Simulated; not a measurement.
**Si: response to strain**

Aim: deform Si (zz strain of +2 %) and compute stress, forces and field gradients with LAPW, PAW and all-electron datasets made for the crystal.

Program: an electronic-structure code. Level of theory: DFT PBE, scalar-relativistic. These are calculated values, not measurements.

### Step 1. Starting point

The structure is cubic, space group Fd-3m (No. 227). Conventional cell: a = 5.431 Å, b = 5.431 Å, c = 5.431 Å, α = 90.00°, β = 90.00°, γ = 90.00°. Si (site symmetry -43m) is surrounded by 4 Si at 2.35 Å.

As a file:

```
Si
1.0
     0.00000    2.71547    2.71547
     2.71547    0.00000    2.71547
     2.71547    2.71547    0.00000
Si
2
Cartesian
  2.7155 2.7155 2.7155
  4.0732 4.0732 4.0732
```

Atoms are numbered in the order of the input: Si1, Si2.

### Step 2. The deformed structure

Space group Fd-3m before, I4_1/amd after.

### Step 3. Full-potential LAPW

The input, input.yaml:

```yaml
crystal:
  lattice:
    - [0.0, 2.71547, 2.7697794]
    - [2.71547, 0.0, 2.7697794]
    - [2.71547, 2.71547, 0.0]
  atoms:
    - { symbol: Si, position: [0.5, 0.5, 0.5] }
    - { symbol: Si, position: [0.75, 0.75, 0.75] }
kpoints:
  mp_grid: { grid: [11, 11, 11] }
  band_path:
    path:
      - [0.0, 0.0, 0.0]
      - [0.0, 0.5, 0.5]
      - [0.25, 0.75, 0.5]
      - [0.0, 0.5, 0.0]
      - [0.0, 0.0, 0.0]
      - [0.5, 0.5, 0.0]
      - [0.3701460977, 0.6298539023, 0.0]
      - [-0.3701460977, 0.3701460977, 0.0]
      - [0.0, 0.0, 0.0]
    npoints: 5
scf:
  occupations: { method: fermi_dirac, width: 0.08 }
hamiltonian:
  xc: pbe
  pseudopotentials: { kind: all_electron, lapw: { basis_error: 0.00025 } }
output:
  forces: true
  stress: true
  eigenvalues: true
```

Run with:

```
dft run input.yaml --threads 1 --pin off --max-ram 3072MiB --backend cpu --events-out ev --progress --plain --runs-dir out
```

Output, shortened:

```text
LAPW: plane waves up to 8.297 Å⁻¹, error target 2.5e-4 eV per atom; small_component_spin mean_spin; Si in spheres of 1.184 Å, 12 of its electrons in bands, Dirac shells []
[...]
Pseudopotentials: kind: all_electron
Pseudopotential: Si, LAPW, valence charge 12, Koelling and Harmon's equation, gaussian nucleus
Functional definition: PBE
[...]
Crystal: 2 atoms, lattice volume = 40.847 Å³
Basis set: ecut = 262.25306616865123 eV, 403 PW (Γ), exchange–correlation at level 2
Bands: 16, of which v1, the nominal top of the filled ones, is band 12 counted from 1 (11 counted from 0)
Symmetry: 16 space group operations
Space group: I41/amd (ITA 141), of the structure as read, at distance tolerance 3.4e-5 Å
k-points: 126 of 1331
[...]
SCF iter   1: F=—  HF=-15784.686200 eV  |F-HF|=—  |Δ(HF+E_count)|=         —  Δρ=4.09e-2  dr2=7.20e-1  ethr=2.99e-3  ⟨swp⟩=2.0  Hψ=14395  notcnv=0
[...]
the basis was enlarged: its passes take 420.4 KiB over the memory plan, 1 of 1 planned eigensolver slots
[...]
SCF iter   6: F=-15784.534420 eV  HF=-15784.534420 eV  |F-HF|=5.52e-9  |Δ(HF+E_count)|=   1.07e-6  Δρ=3.29e-6  dr2=2.71e-9  ethr=1.23e-9  ⟨swp⟩=3.1  Hψ=5793  notcnv=0
[...]
NSCF: frozen V_eff on 41 k-points
SCF converged after 6 iterations
Free energy (F): -15784.534420 eV
[...]
E sigma→0 (E₀):  -15784.534264 eV
Entropy (-TS):   -0.000312 eV (-0.156 meV/atom)
Fermi energy:    7.518623 eV
[...]
--- Forces (eV/Å), atoms counted from 1 ---
  atom   1  Si     0.00000000     0.00000000     0.00000000
  atom   2  Si     0.00000000     0.00000000    -0.00000000
[...]
--- Stress (GPa, compression-positive) ---
        0.771986       0.000000      -0.000000
        0.000000       0.771986      -0.000000
       -0.000000      -0.000000      -1.187724
  P = ⅓ Tr σ = 0.1187 GPa (1.187 kbar)
--- Band table (eV; the first three rows and the last of 126) ---
  k-point 0: bands = ["-126.5595", "-126.5525", "-82.6000", "-82.6000", "-82.5982", "-82.5848", "-82.5848", "-82.5822", "-4.5970", "7.1336", "7.2757", "7.2757", "9.7590", "9.7590", "9.8314", "10.3539"]
[...]
```

Run time: 10 s. Hardware: 1 thread of Intel Xeon 6975P-C (Granite Rapids), shared host; peak memory 0.42 GiB.

This run gives: pressure 0.12 GPa; gap 0.51 eV, indirect from Γ to Γ–X.

### Step 4. PAW on the default files

The input, input.yaml:

```yaml
crystal:
  lattice:
    - [0.0, 2.71547, 2.7697794]
    - [2.71547, 0.0, 2.7697794]
    - [2.71547, 2.71547, 0.0]
  atoms:
    - { symbol: Si, position: [0.5, 0.5, 0.5] }
    - { symbol: Si, position: [0.75, 0.75, 0.75] }
kpoints:
  mp_grid: { grid: [11, 11, 11] }
scf:
  occupations: { method: fermi_dirac, width: 0.08 }
hamiltonian:
  xc: pbe
  pseudopotentials: { kind: paw }
output:
  forces: true
  stress: true
  eigenvalues: true
  efg: { contact_densities: true }
  write_density: true
  write_potential: true
  elf: true
  volumetric_format: npy
```

Run with:

```
dft run input.yaml --threads 1 --pin off --max-ram 3072MiB --backend cpu --events-out ev --progress --plain --runs-dir out
```

Output, shortened:

```text
[...]
Pseudopotentials: kind: paw
Pseudopotential: Si, paw, valence charge 4, recommended cutoff 420 eV (normal)
[... 1 set-up line as earlier in the session ...]
[...]
Crystal: 2 atoms, lattice volume = 40.847 Å³
Basis set: ecut = 420 eV, 805 PW (Γ), exchange–correlation on 54×54×54 points (8 copies of the dense FFT grid, shifted against one another)
Bands: 8, of which v1, the nominal top of the filled ones, is band 4 counted from 1 (3 counted from 0)
[... 2 set-up lines as earlier in the session ...]
k-points: 126 of 1331
[...]
SCF iter   1: F=—  HF=-1271.616414 eV  |F-HF|=—  |Δ(HF+E_count)|=         —  Δρ=1.29e-3  dr2=4.39e-4  ethr=1.77e-3  ⟨swp⟩=5.8  Hψ=8796  notcnv=0
[...]
Entropy (-TS):   -0.000315 eV (-0.158 meV/atom)
Fermi energy:    6.311604 eV
[...]
--- Forces (eV/Å), atoms counted from 1 ---
  atom   1  Si    -0.00000000     0.00000000     0.00000000
  atom   2  Si     0.00000000     0.00000000    -0.00000000
[...]
--- Stress (GPa, compression-positive) ---
        0.801767       0.000000      -0.000000
        0.000000       0.801767      -0.000000
       -0.000000      -0.000000      -1.156122
  P = ⅓ Tr σ = 0.1491 GPa (1.491 kbar)
--- PAW observables at the nuclei: V_zz in 10²¹ V/m², potentials from the cell's mean, atoms counted from 1 ---
  atom   1  Si V_zz =    -0.016885   η = 0.0000   by run symmetry: allowed
            electrostatic potential = -1358.204013 V   contact ρ = 12810.882636 e/Å³
  atom   2  Si V_zz =    -0.016885   η = 0.0000   by run symmetry: allowed
            electrostatic potential = -1358.204013 V   contact ρ = 12810.882636 e/Å³
--- Band table (eV; the first three rows and the last of 126) ---
  k-point 0: bands = ["-5.8033", "5.9275", "6.0696", "6.0696", "8.5524", "8.5524", "8.6246", "9.1526"]
[...]
```

Wall time 2.2 s (1 thread of Intel Xeon 6975P-C (Granite Rapids), shared host); peak memory 0.4 GiB.

In short: pressure 0.15 GPa; gap on the k mesh 0.53 eV (an odd mesh misses the zone boundary).

The fields are shown in the conventional cell of this run's space group, carried over from its grid by interpolation.

Density in a lattice plane of the grid's cell (edges 3.84 and 5.54 Å, at 0.000 of the third edge), which holds Si.

Ten even steps from ' ' (0.02 e/Å³) to '@' (0.56 e/Å³):
```
            ..........          
                                
                                
......                      ....
::::....                  ....::
====--::..              ..::--==
****++--::..          ..::--++**
++++++==--::..      ..::--==++++
::::==++==--::......::--==++==::
  ..==****==--::::::--==****==..
::--**%%%%##++======++##%%%%**--
++**%%@@@@@@%%##**##%%@@@@@@%%**
**##%%@@@@@@%%**++**%%@@@@@@%%##
====++##%%%%**--::--**%%%%##++==
::::--==****==..  ..==****==--::
....::--==++==::::::==++==--::..
    ..::--==++++++++++==--::..  
      ..::--++******++--::..    
        ..::--======--::..      
          ....::::::....        
```
Columns run along the first of these edges and rows up along the second, over one cell in 16 and 20 even steps from the bottom left corner. Atoms in the plane (fractional): Si at (0.00, 0.50), Si at (0.50, 0.25).

ELF in the same plane.

Values, 12 rows by 8 columns:
```
0.03 0.03 0.04 0.09 0.13 0.09 0.04 0.03
0.13 0.09 0.04 0.03 0.03 0.03 0.04 0.09
0.45 0.34 0.13 0.03 0.01 0.03 0.13 0.34
0.64 0.56 0.33 0.09 0.03 0.09 0.33 0.56
0.31 0.35 0.50 0.29 0.13 0.29 0.50 0.35
0.54 0.37 0.80 0.67 0.45 0.67 0.80 0.37
0.31 0.77 0.94 0.87 0.64 0.87 0.94 0.77
0.64 0.87 0.94 0.77 0.31 0.77 0.94 0.87
0.45 0.67 0.80 0.37 0.54 0.37 0.80 0.67
0.13 0.29 0.50 0.35 0.31 0.35 0.50 0.29
0.03 0.09 0.33 0.56 0.64 0.56 0.33 0.09
0.01 0.03 0.13 0.34 0.45 0.34 0.13 0.03
```
Columns run along the first of these edges and rows up along the second, over one cell in 8 and 12 even steps from the bottom left corner. Atoms in the plane (fractional): Si at (0.00, 0.50), Si at (0.50, 0.25).

Both are smooth fields of the valence electrons: close to the nuclei they are not physical.

Outside the cores ELF peaks at 0.95 on the Si–Si line, 1.1 Å from Si.

### Step 5. All-electron PAW on datasets made for the crystal

input.yaml: that of step 4 with these lines changed.

```diff
@@ -14,3 +14,3 @@
   xc: pbe
-  pseudopotentials: { kind: paw }
+  pseudopotentials: { kind: all_electron, datasets: crystal }
 output:
@@ -20,5 +20 @@
   efg: { contact_densities: true }
-  write_density: true
-  write_potential: true
-  elf: true
-  volumetric_format: npy
```

Run with:

```
dft run input.yaml --threads 1 --pin off --max-ram 3072MiB --backend cpu --events-out ev --progress --plain --runs-dir out
```

Output, shortened:

```text
[...]
band count auto-derived: 9 (N_el = 8.0; filled up to band 4; 8 by the electrons, moments and atoms)
[...]
[... 1 set-up line as earlier in the session ...]
Pseudopotential: Si, paw, valence charge 4, recommended cutoff 180 eV (normal), Koelling and Harmon's equation, gaussian nucleus
[... 1 set-up line as earlier in the session ...]
[...]
Crystal: 2 atoms, lattice volume = 40.847 Å³
Basis set: ecut = 180 eV, 231 PW (Γ), exchange–correlation on 36×36×36 points (8 copies of the dense FFT grid, shifted against one another)
Bands: 9, of which v1, the nominal top of the filled ones, is band 4 counted from 1 (3 counted from 0)
[... 2 set-up lines as earlier in the session ...]
k-points: 126 of 1331
[...]
SCF iter   1: F=—  HF=-15784.643371 eV  |F-HF|=—  |Δ(HF+E_count)|=         —  Δρ=4.46e-2  dr2=7.51e-1  ethr=8.25e-3  ⟨swp⟩=3.0  Hψ=7651  notcnv=0
[...]
  The terms above E_closure are by the made datasets' own strengths, without shells solved beside the bands.
--- Forces (eV/Å), atoms counted from 1 ---
  atom   1  Si    -0.00000000     0.00000000     0.00000000
  atom   2  Si     0.00000000     0.00000000    -0.00000000
[...]
--- Stress (GPa, compression-positive) ---
        0.770208       0.000000      -0.000000
        0.000000       0.770208      -0.000000
       -0.000000      -0.000000      -1.189636
  P = ⅓ Tr σ = 0.1169 GPa (1.169 kbar)
--- PAW observables at the nuclei: V_zz in 10²¹ V/m², potentials from the cell's mean, atoms counted from 1 ---
  atom   1  Si V_zz =    -0.014681   η = 0.0000   by run symmetry: allowed
            electrostatic potential = -1357.954520 V   contact ρ = 12819.869481 e/Å³
  atom   2  Si V_zz =    -0.014681   η = 0.0000   by run symmetry: allowed
            electrostatic potential = -1357.954520 V   contact ρ = 12819.869481 e/Å³
--- Band table (eV; the first three rows and the last of 126) ---
  k-point 0: bands = ["-4.5970", "7.1336", "7.2757", "7.2757", "9.7591", "9.7591", "9.8314"]
[...]
```

Wall time 3 s (1 thread of Intel Xeon 6975P-C (Granite Rapids), shared host); peak memory 0.34 GiB.

Read from it: pressure 0.12 GPa; gap on the k mesh 0.53 eV (an odd mesh misses the zone boundary).

### Step 6. Side by side

Stress (GPa, compression positive):

| method | xx | yy | zz | yz | xz | xy |
| --- | --- | --- | --- | --- | --- | --- |
| LAPW | 0.77 | 0.77 | -1.19 | 0.00 | 0.00 | 0.00 |
| PAW | 0.80 | 0.80 | -1.16 | 0.00 | 0.00 | 0.00 |
| crystal datasets | 0.77 | 0.77 | -1.19 | 0.00 | 0.00 | 0.00 |

| method | pressure (GPa) | gap on the k mesh (eV) | Vzz Si1 (10²¹ V/m²) | SCF cycles, all passes |
| --- | --- | --- | --- | --- |
| LAPW | 0.12 | 0.53 | – | 6 |
| PAW | 0.15 | 0.53 | -0.02 | 6 |
| crystal datasets | 0.12 | 0.53 | -0.01 | 6 |

### Step 7. Outcome

| quantity | value |
| --- | --- |
| pressure | LAPW 0.12, PAW 0.15, crystal datasets 0.12 GPa |
| largest shear or deviatoric stress (LAPW) | 1.31 GPa |

In words: The largest part of the stress beyond the pressure is 1.31 GPa in size, in the zz component; the atoms are carried along and not relaxed. No run of the undeformed cell stands beside it, so the pressure holds what the given cell had before the change. PAW: stress within 0.03 GPa of LAPW. Crystal datasets: stress within 0.01 GPa of LAPW.
